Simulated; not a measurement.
**Mg: response to strain**

Mg is deformed so: equal xy, yz and zx engineering shear strains of -1 %. What stress and forces result, by LAPW, PAW and all-electron datasets made for the crystal?

Method: DFT PBEsol, scalar-relativistic.

**1. Starting point**

Symmetry: Im-3m, No. 229, cubic system. The conventional cell has a = 2.953 Å, b = 2.953 Å, c = 2.953 Å, α = 90.00°, β = 90.00°, γ = 90.00°. Around Mg (site symmetry m-3m) lie 8 Mg at 2.56 Å.

Structure file:

```xyz
1
Lattice="-1.4765 1.4765 1.4765 1.4765 -1.4765 1.4765 1.4765 1.4765 -1.4765" Properties=species:S:1:pos:R:3 pbc="T T T"
Mg    0.0000    0.0000    0.0000
```

**2. The deformed structure**

Space group Im-3m before, R-3m after.

**3. Full-potential LAPW**

input.yaml

```yaml
crystal:
  lattice:
    - [-1.491265, 1.4765, 1.4765]
    - [1.4765, -1.491265, 1.4765]
    - [1.4765, 1.4765, -1.491265]
  atoms:
    - { symbol: Mg, position: [0.0, 0.0, 0.0] }
kpoints:
  mp_grid: { grid: [16, 16, 16] }
  band_path:
    path:
      - [0.0, 0.0, 0.0]
      - [0.0, 0.0, 0.5]
      - [-0.5, 0.5, 0.5]
      - [-0.7524689983, 0.2475310017, 0.2475310017]
      - [0.2475310017, 0.2475310017, 0.2475310017]
      - [0.0, 0.0, 0.0]
      - [-0.5, 0.0, 0.5]
    npoints: 5
scf:
  occupations: { method: fermi_dirac, width: 0.05 }
hamiltonian:
  xc: pbesol
  pseudopotentials: { kind: all_electron, lapw: { basis_error: 0.00025 } }
output:
  forces: true
  stress: true
  eigenvalues: true
```

Run with:

```
$ dft run input.yaml --threads 1 --pin off --max-ram 3072MiB --backend cpu --events-out ev --progress --plain --runs-dir out
```

Standard output (excerpt; [...] marks lines left out):

```text
LAPW: plane waves up to 8.005 Å⁻¹, error target 2.5e-4 eV per atom; small_component_spin mean_spin; Mg in spheres of 1.266 Å, 10 of its electrons in bands, Dirac shells []
[...]
Pseudopotentials: kind: all_electron
Pseudopotential: Mg, LAPW, valence charge 10, Koelling and Harmon's equation, gaussian nucleus
Functional definition: PBEsol
[...]
Crystal: 1 atoms, lattice volume = 12.874 Å³
Basis set: ecut = 244.14861522849944 eV, 123 PW (Γ), exchange–correlation at level 2
Bands: 9, of which v1, the nominal top of the filled ones, is band 5 counted from 1 (4 counted from 0)
Symmetry: 12 space group operations
Space group: R-3m (ITA 166), of the structure as read, at distance tolerance 2.3e-5 Å
k-points: 417 of 4096
[...]
SCF iter   1: F=—  HF=-5438.495553 eV  |F-HF|=—  |Δ(HF+E_count)|=         —  Δρ=1.49e-2  dr2=1.83e-2  ethr=1.82e-4  ⟨swp⟩=3.3  Hψ=29917  notcnv=0
[...]
SCF iter   5: F=-5438.477448 eV  HF=-5438.477448 eV  |F-HF|=2.77e-9  |Δ(HF+E_count)|=   3.31e-7  Δρ=2.10e-6  dr2=2.83e-10  ethr=5.48e-10  ⟨swp⟩=2.1  Hψ=9401  notcnv=0
[...]
NSCF: frozen V_eff on 31 k-points
SCF converged after 5 iterations
Free energy (F): -5438.477448 eV
[...]
E sigma→0 (E₀):  -5438.476300 eV
Entropy (-TS):   -0.002297 eV (-2.297 meV/atom)
Fermi energy:    11.371214 eV
[...]
--- Forces (eV/Å), atoms counted from 1 ---
  atom   1  Mg     0.00000000     0.00000000    -0.00000000
[...]
--- Stress (GPa, compression-positive) ---
       60.113661       1.184704       1.184704
        1.184704      60.113661       1.184704
        1.184704       1.184704      60.113661
  P = ⅓ Tr σ = 60.1137 GPa (601.137 kbar)
--- Band table (eV; the first three rows and the last of 417) ---
  k-point 0: bands = ["-63.9023", "-30.7099", "-30.7099", "-30.7074", "1.5535", "28.6347", "28.8086", "28.8086", "31.5975"]
[...]
```

Run time: 17 s. Hardware: 1 thread of Arm Neoverse V1, shared host; peak memory 0.38 GiB.

Read from it: pressure 60.11 GPa; no gap.

**4. PAW on the default files**

input.yaml

```yaml
crystal:
  lattice:
    - [-1.491265, 1.4765, 1.4765]
    - [1.4765, -1.491265, 1.4765]
    - [1.4765, 1.4765, -1.491265]
  atoms:
    - { symbol: Mg, position: [0.0, 0.0, 0.0] }
kpoints:
  mp_grid: { grid: [16, 16, 16] }
scf:
  occupations: { method: fermi_dirac, width: 0.05 }
hamiltonian:
  xc: pbesol
  pseudopotentials: { kind: paw }
output:
  forces: true
  stress: true
  eigenvalues: true
  efg: { contact_densities: true }
```

Run with:

```
$ dft run input.yaml --threads 1 --pin off --max-ram 3072MiB --backend cpu --events-out ev --progress --plain --runs-dir out
```

Standard output (excerpt; [...] marks lines left out):

```text
[...]
Pseudopotentials: kind: paw
Pseudopotential: Mg, paw, valence charge 10, recommended cutoff 420 eV (normal)
[... 1 set-up line as earlier in the session ...]
[...]
Crystal: 1 atoms, lattice volume = 12.874 Å³
Basis set: ecut = 420 eV, 243 PW (Γ), exchange–correlation on 36×36×36 points (8 copies of the dense FFT grid, shifted against one another)
Bands: 9, of which v1, the nominal top of the filled ones, is band 5 counted from 1 (4 counted from 0)
[... 2 set-up lines as earlier in the session ...]
k-points: 417 of 4096
[...]
SCF iter   1: F=—  HF=-1910.881683 eV  |F-HF|=—  |Δ(HF+E_count)|=         —  Δρ=3.29e-3  dr2=4.29e-4  ethr=1.77e-3  ⟨swp⟩=5.2  Hψ=25991  notcnv=0
[...]
SCF iter   6: F=-1910.880918 eV  HF=-1910.880918 eV  |F-HF|=2.27e-13  |Δ(HF+E_count)|=  8.78e-11  Δρ=5.94e-8  dr2=1.64e-13  ethr=1.00e-12  ⟨swp⟩=1.1  Hψ=11402  notcnv=0
[...]
SCF converged after 6 iterations
Free energy (F): -1910.880918 eV
[...]
E sigma→0 (E₀):  -1910.879768 eV
Entropy (-TS):   -0.002300 eV (-2.300 meV/atom)
Fermi energy:    11.838668 eV
[...]
--- Forces (eV/Å), atoms counted from 1 ---
  atom   1  Mg     0.00000000     0.00000000     0.00000000
[...]
--- Stress (GPa, compression-positive) ---
       60.117832       1.184039       1.184039
        1.184039      60.117832       1.184039
        1.184039       1.184039      60.117832
  P = ⅓ Tr σ = 60.1178 GPa (601.178 kbar)
--- PAW observables at the nuclei: V_zz in 10²¹ V/m², potentials from the cell's mean, atoms counted from 1 ---
  atom   1  Mg V_zz =    +0.040234   η = 0.0000   by run symmetry: allowed
            electrostatic potential = -1105.447163 V   contact ρ = 7768.196774 e/Å³
--- Band table (eV; the first three rows and the last of 417) ---
  k-point 0: bands = ["-63.3863", "-30.1845", "-30.1845", "-30.1822", "2.0196", "29.1403", "29.3133", "29.3133", "32.0933"]
[...]
```

Run time: 4 s. Hardware: 1 thread of Arm Neoverse V1, shared host; peak memory 0.31 GiB.

In short: pressure 60.12 GPa; no gap; Vzz Mg 0.04 (η = 0.00) (10²¹ V/m²).

**5. All-electron PAW on datasets made for the crystal**

input.yaml, as its differences from that of step 4:

```diff
@@ -13,3 +13,3 @@
   xc: pbesol
-  pseudopotentials: { kind: paw }
+  pseudopotentials: { kind: all_electron, datasets: crystal }
 output:
```

Run with:

```
$ dft run input.yaml --threads 1 --pin off --max-ram 3072MiB --backend cpu --events-out ev --progress --plain --runs-dir out
```

Standard output (excerpt; [...] marks lines left out):

```text
[...]
[... 1 set-up line as earlier in the session ...]
Pseudopotential: Mg, paw, valence charge 10, recommended cutoff 160 eV (normal), Koelling and Harmon's equation, gaussian nucleus
[... 1 set-up line as earlier in the session ...]
[...]
Crystal: 1 atoms, lattice volume = 12.874 Å³
Basis set: ecut = 160 eV, 55 PW (Γ), exchange–correlation on 24×24×24 points (8 copies of the dense FFT grid, shifted against one another)
Bands: 5, of which v1, the nominal top of the filled ones, is band 1 counted from 1 (0 counted from 0)
[... 2 set-up lines as earlier in the session ...]
k-points: 417 of 4096
[...]
SCF iter   1: F=—  HF=-5438.473138 eV  |F-HF|=—  |Δ(HF+E_count)|=         —  Δρ=2.15e-2  dr2=5.84e-2  ethr=2.85e-3  ⟨swp⟩=3.1  Hψ=13176  notcnv=0
[...]
Fermi energy:    11.371248 eV
[...]
  The terms above E_closure are by the made datasets' own strengths, without shells solved beside the bands.
--- Forces (eV/Å), atoms counted from 1 ---
  atom   1  Mg    -0.00000000     0.00000000     0.00000000
[...]
--- Stress (GPa, compression-positive) ---
       60.114290       1.184649       1.184649
        1.184649      60.114290       1.184649
        1.184649       1.184649      60.114290
  P = ⅓ Tr σ = 60.1143 GPa (601.143 kbar)
  It holds what live shells' own plane waves past their cutoff add
--- PAW observables at the nuclei: V_zz in 10²¹ V/m², potentials from the cell's mean, atoms counted from 1 ---
  atom   1  Mg V_zz =    +0.032062   η = 0.0000   by run symmetry: allowed
            electrostatic potential = -1104.320800 V   contact ρ = 7772.431090 e/Å³
--- Band table (eV; the first three rows and the last of 417) ---
  k-point 0: bands = ["1.5535", "28.6351", "28.8090"]
[...]
```

Run time: 5.5 s. Hardware: 1 thread of Arm Neoverse V1, shared host; peak memory 0.29 GiB.

This run gives: pressure 60.11 GPa; no gap; Vzz Mg 0.03 (η = 0.00) (10²¹ V/m²).

**6. Stress and forces compared**

Stress (GPa, compression positive):

```tsv
method	xx	yy	zz	yz	xz	xy
LAPW	60.11	60.11	60.11	1.18	1.18	1.18
PAW	60.12	60.12	60.12	1.18	1.18	1.18
crystal datasets	60.11	60.11	60.11	1.18	1.18	1.18
```

| method | pressure (GPa) | Vzz Mg (10²¹ V/m²) | SCF cycles, all passes |
| --- | --- | --- | --- |
| LAPW | 60.11 | – | 5 |
| PAW | 60.12 | 0.04 | 6 |
| crystal datasets | 60.11 | 0.03 | 6 |

**7. Outcome**

| quantity | value |
| --- | --- |
| pressure | LAPW 60.11, PAW 60.12, crystal datasets 60.11 GPa |
| largest shear or deviatoric stress (LAPW) | 1.18 GPa |

**Reading.** The largest part of the stress beyond the pressure is 1.18 GPa in size. No run of the undeformed cell stands beside it, so the pressure holds what the given cell had before the change. PAW: stress within 0.01 GPa of LAPW. Crystal datasets: stress within 0.01 GPa of LAPW.
